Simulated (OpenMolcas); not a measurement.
# Ag⁵⁺ among point charges: CASSCF and CASPT2 levels and susceptibility

How does a field of 4 point charges split the states of Ag⁵⁺, and what χT follows?

Method: state-averaged CASSCF and CASPT2, spin-orbit coupling by RASSI with atomic mean-field integrals. Code: OpenMolcas 26.06.

## 1. What is computed

```
Species                           : Ag⁵⁺ (silver, Z = 47, 42 electrons)
Basis                             : ANO-RCC-VTZP [7s6p4d2f1g], 68 functions
Scalar Hamiltonian                : DKH2, point nucleus
Inactive shells                   : 1s 2s 2p 3s 3p 3d 4s 4p
Active space                      : 6 electrons in 5 orbitals (4d)
Some configurations of this space : 4d⁶
Orbitals                          : optimised for each spin and parity, averaged over all roots
```

Outer shells as boxes (Hund's rule):

4d6
```
4d [↑↓][↑ ][↑ ][↑ ][↑ ]
```

The ion sits among 4 point charges of -2.5 e arranged as a tetrahedron (Td), 2.12 Å from the ion.

Each step is its own input file, run in one work folder so that later steps find the files of earlier ones. Labels, J, g values, rates, χT and fits are worked out afterwards by a script from the matrices that RASSI stores.

## 2. GATEWAY and SEWARD: basis and integrals

File a.inp:

```
&GATEWAY
Coord
1

Ag 0.0 0.0 0.0
Basis=ANO-RCC-VTZP
Group=NoSym
NoMove
AngMom=0.0 0.0 0.0
AMFI
XField
4 Angstrom 0
1.223983 1.223983 1.223983 -2.500000
1.223983 -1.223983 -1.223983 -2.500000
-1.223983 1.223983 -1.223983 -2.500000
-1.223983 -1.223983 1.223983 -2.500000
&SEWARD
```

The run is started by

```
OMP_NUM_THREADS=1 MOLCAS_MEM=1689 MOLCAS_PROJECT=a pymolcas a.inp > a.log
```

Log:

```text
Basis set label: AG.ANO-RCC...7S6P4D2F1G.

      Electronic valence basis set:
      ------------------
      Associated Effective Charge  47.000000 au
      Associated Actual Charge     47.000000 au
      Nuclear Model: Point charge

      Shell  nPrim  nBasis  Cartesian Spherical Contaminant
         s      21       7        X
         p      18       6        X
         d      13       4                 X
         f       6       2                 X
         g       4       1                 X
                  Relativistic Douglas-Kroll-Hess integrals:
                    - DKH order of Hamiltonian: 2
                    - DKH order of Properties : 0
                  Atomic mean-field integrals
```

## 3. CASSCF: quintets, 5 roots

File a.inp:

```
&RASSCF
FileOrb=start.orb
Symmetry=1
Spin=5
nActEl=6 0 0
Inactive=18
Ras2=5
CIRoot=5 5 1
SDav=5
CIMx=300
Iter=120 100
PrWF=0.3
OrbListing=Nothing
MaxOrb=0
>>> COPY $Project.JobIph JOB001
```

The run is started by

```
OMP_NUM_THREADS=1 MOLCAS_MEM=1689 MOLCAS_PROJECT=a pymolcas a.inp > a.log
```

start.orb holds the contracted functions of the basis, ordered by shell, or the orbitals of the step before.

Log (excerpt; [...] marks lines left out):

```text
[...]
      Number of active orbitals                  5
[...]
      Spin quantum number                      2.0
[...]
      Active orbitals                            5
[...]
      Number of CSFs                             5
      Number of root(s) required                 5
[...]
      Convergence after  7 iterations
[...]
      Natural orbitals and occupation numbers for root  1
      sym 1:   1.000000   1.000000   2.000000   1.000000   1.000000
      Natural orbitals and occupation numbers for root  2
      sym 1:   1.000000   1.000000   1.000000   1.000000   2.000000
      Natural orbitals and occupation numbers for root  3
      sym 1:   1.000000   2.000000   1.000000   1.000000   1.000000
::    RASSCF root number  1 Total energy:  -5318.00872466
::    RASSCF root number  2 Total energy:  -5318.00872466
::    RASSCF root number  3 Total energy:  -5318.00184635
::    RASSCF root number  4 Total energy:  -5318.00184635
::    RASSCF root number  5 Total energy:  -5318.00184635
```

## 4. CASSCF: triplets, 45 roots

File a.inp:

```
&RASSCF
FileOrb=start.orb
Symmetry=1
Spin=3
nActEl=6 0 0
Inactive=18
Ras2=5
CIRoot=45 45 1
SDav=45
CIMx=300
Iter=120 100
PrWF=0.3
OrbListing=Nothing
MaxOrb=0
>>> COPY $Project.JobIph JOB002
```

Log (excerpt; [...] marks lines left out):

```text
[...]
      Number of active orbitals                  5
[...]
      Spin quantum number                      1.0
[...]
      Active orbitals                            5
[...]
      Number of CSFs                            45
      Number of root(s) required                45
[...]
      Convergence after  7 iterations
[...]
      Natural orbitals and occupation numbers for root  1
      sym 1:   1.620470   0.637524   1.721080   1.010141   1.010785
      Natural orbitals and occupation numbers for root  2
      sym 1:   1.710037   1.010314   1.632134   1.009856   0.637659
      Natural orbitals and occupation numbers for root  3
      sym 1:   1.724445   1.010932   1.616885   0.637476   1.010262
::    RASSCF root number  1 Total energy:  -5317.90441576
::    RASSCF root number  2 Total energy:  -5317.90441576
::    RASSCF root number  3 Total energy:  -5317.90441576
[...]
::    RASSCF root number 27 Total energy:  -5317.87423869
::    RASSCF root number 28 Total energy:  -5317.86947348
::    RASSCF root number 29 Total energy:  -5317.86947348
::    RASSCF root number 30 Total energy:  -5317.86947348
```

## 5. Reference wave functions, singlets, 50 roots

File a.inp:

```
&RASSCF
FileOrb=start.orb
Symmetry=1
Spin=1
nActEl=6 0 0
Inactive=18
Ras2=5
CIRoot=50 50 1
SDav=50
CIMx=300
Iter=120 100
PrWF=0.3
OrbListing=Nothing
MaxOrb=0
>>> COPY $Project.JobIph JOB003
```

The run is started by

```
OMP_NUM_THREADS=1 MOLCAS_MEM=1689 MOLCAS_PROJECT=a pymolcas a.inp > a.log
```

Log (excerpt; [...] marks lines left out):

```text
[...]
      Number of active orbitals                  5
[...]
      Spin quantum number                      0.0
[...]
      Active orbitals                            5
[...]
      Number of CSFs                            50
      Number of root(s) required                50
[...]
      Convergence after  7 iterations
[...]
      Natural orbitals and occupation numbers for root  1
      sym 1:   1.581536   0.739540   1.725135   1.123105   0.830683
      Natural orbitals and occupation numbers for root  2
      sym 1:   1.725135   1.056012   1.581536   0.672447   0.964869
      Natural orbitals and occupation numbers for root  3
      sym 1:   1.808676   0.599394   1.582505   1.120145   0.889280
::    RASSCF root number  1 Total energy:  -5317.85225451
::    RASSCF root number  2 Total energy:  -5317.85225451
::    RASSCF root number  3 Total energy:  -5317.85177493
[...]
::    RASSCF root number 27 Total energy:  -5317.79628193
::    RASSCF root number 28 Total energy:  -5317.79628193
::    RASSCF root number 29 Total energy:  -5317.77036739
::    RASSCF root number 30 Total energy:  -5317.77036739
```

## 6. State interaction with spin-orbit coupling

File a.inp:

```
&RASSI
NrOfJobIphs=3 5 45 50
1 2 3 4 5
1 2 3 4 5 6 7 8 9 10 11 12 13 14 15 16 17 18 19 20 21 22 23 24 25 26 27
28 29 30 31 32 33 34 35 36 37 38 39 40 41 42 43 44 45
1 2 3 4 5 6 7 8 9 10 11 12 13 14 15 16 17 18 19 20 21 22 23 24 25 26 27
28 29 30 31 32 33 34 35 36 37 38 39 40 41 42 43 44 45 46 47 48 49 50
IphNames
JOB001
JOB002
JOB003
EJob
SpinOrbit
DIPRint=1.0
SOCoupling=1000.0
Subsets=2
Property=9
'ANGMOM' 1 'ANGMOM' 2 'ANGMOM' 3 'MLTPL  1' 1 'MLTPL  1' 2 'MLTPL  1' 3
'AMFI' 1 'AMFI' 2 'AMFI' 3
SOProperty=3
'ANGMOM' 1 'ANGMOM' 2 'ANGMOM' 3
```

Log (excerpt; [...] marks lines left out):

```text
SPIN-FREE ENERGIES:
  (Shifted by EMIN (a.u.) =      -5318.0087246646)
 SF State       Relative EMIN(au)   Rel lowest level(eV)    D:o, cm**(-1)      L_eff
     1             0.0000000000        0.0000000000              0.0000         2.0
     2             0.0000000000        0.0000000000              0.0000         2.0
     3             0.0068783163        0.1871685213           1509.6159         2.0
     4             0.0068783163        0.1871685213           1509.6159         2.0
     5             0.0068783163        0.1871685213           1509.6159         2.0
     6             0.1043089049        2.8383899000          22893.1584         4.9
     7             0.1043089049        2.8383899000          22893.1584         4.9
     8             0.1043089049        2.8383899000          22893.1584         4.9
     9             0.1064582464        2.8968764608          23364.8844         5.0
    10             0.1064582464        2.8968764608          23364.8844         5.0
[...]
Eigenvalues of complex Hamiltonian:
   -----------------------------------
  (Shifted by EMIN (a.u.) =      -5318.0087246646)
 SO State       Relative EMIN(au)   Rel lowest level(eV)    D:o, cm**(-1)     J-value
     1            -0.0108488129        0.0000000000              0.0000         3.2
     2            -0.0103472761        0.0136475107            110.0746         1.6
     3            -0.0103472761        0.0136475107            110.0746         3.7
     4            -0.0103472761        0.0136475107            110.0746         3.7
     5            -0.0099345321        0.0248788490            200.6614         3.2
     6            -0.0099345321        0.0248788490            200.6614         3.0
     7            -0.0086296589        0.0603862558            487.0480         3.0
     8            -0.0086296589        0.0603862558            487.0480         3.4
     9            -0.0086296589        0.0603862558            487.0480         3.0
    10            -0.0016467600        0.2504006171           2019.6172         2.4
    11             0.0016525117        0.3401783712           2743.7236         2.4
[...]
```

Time for these steps: 23 s (1 thread of Arm Neoverse V2, shared host).

Spin-free states, with their symmetry labels:

```tsv
state	degeneracy	E (cm-1)	free-ion L (%)
5E	2	0	D (100)
5T2	3	1510	D (100)
3T1	3	22893	H (93)
3E	2	23365	H (99)
3T2	3	24230	H (95)
3T1	3	24499	H (90)
3T1	3	26488	P (61)
3A2	1	26860	F (100)
3T2	3	27411	F (92)
3T1	3	28539	F (72)
3A1	1	28758	G (100)
3T1	3	29483	G (91)
3E	2	29516	G (99)
3T2	3	30562	G (96)
1E	2	34341	I (96)
1T2	3	34446	I (93)
1A2	1	34932	I (100)
1T2	3	35815	I (78)
1A1	1	35839	I (78)
1T1	3	35872	I (83)
1T2	3	36873	G (71)
3E	2	37140	D (99)
3T2	3	37878	D (100)
1E	2	37998	G (97)
```

With spin-orbit coupling:

| E (cm-1) | Degeneracy | Label | 2S+1 |
| --- | --- | --- | --- |
| 0.0 | 1 | A1 | 5 |
| 110.1 | 3 | T1 | 5 |
| 200.7 | 2 | E | 5 |
| 487.0 | 3 | T2 | 5 |
| 2020 | 1 | A2 | 5 |
| 2744 | 3 | T2 | 5 |
| 3369 | 3 | T1 | 5 |
| 4154 | 2 | E | 5 |
| 4628 | 3 | T2 | 5 |
| 5331 | 3 | T1 | 5 |
| 5742 | 1 | A1 | 5 |
| 23332 | 3 | T2 | 3 |
| 23630 | 1 | A1 | 3 |
| 23771 | 3 | T1 | 3 |
| 23977 | 2 | E | 3 |
| 24268 | 3 | T2 | 3 |
| 24700 | 3 | T1 | 3 |
| 24755 | 2 | E | 3 |
| 24770 | 3 | T2 | 3 |
| 24870 | 2 | E | 3 |
| 24940 | 1 | A2 | 3 |
| 25159 | 3 | T1 | 3 |
| 25279 | 3 | T2 | 3 |
| 25669 | 1 | A1 | 3 |

The table of states holds 24 of 43 computed; the rest, higher up, is left out.

Powder χT (cm³ K/mol): 0.14 at 2 K, 0.35 at 5 K, 0.70 at 10 K, 1.41 at 20 K, 3.22 at 50 K, 4.47 at 100 K, 4.87 at 150 K, 5.06 at 200 K, 5.17 at 250 K, 5.24 at 300 K.

A ligand-field fit to the states below 45000 cm-1 gives 10Dq = -1475 cm-1, B = 1131 cm-1 and C = 4639 cm-1 (C/B = 4.10), with a deviation of 11 cm-1.

Orbitals of the lowest block (energies include the constant potential of the surroundings):

```tsv
shell	space	energy (hartree)	mean occupation	⟨r²⟩ (bohr²)
1s	inactive	-942.4063	2.000	0.00127
2s	inactive	-142.3120	2.000	0.0213
2p	inactive	-127.5367	6.000	0.0169
3s	inactive	-27.7727	2.000	0.153
3p	inactive	-22.7806	6.000	0.155
3d	inactive	-14.8835	10.000	0.141
4s	inactive	-4.5257	2.000	0.914
4p	inactive	-2.9295	6.000	1.07
4d	RAS2		6.000	1.55
```

(Part 1 of 2 ends here.)
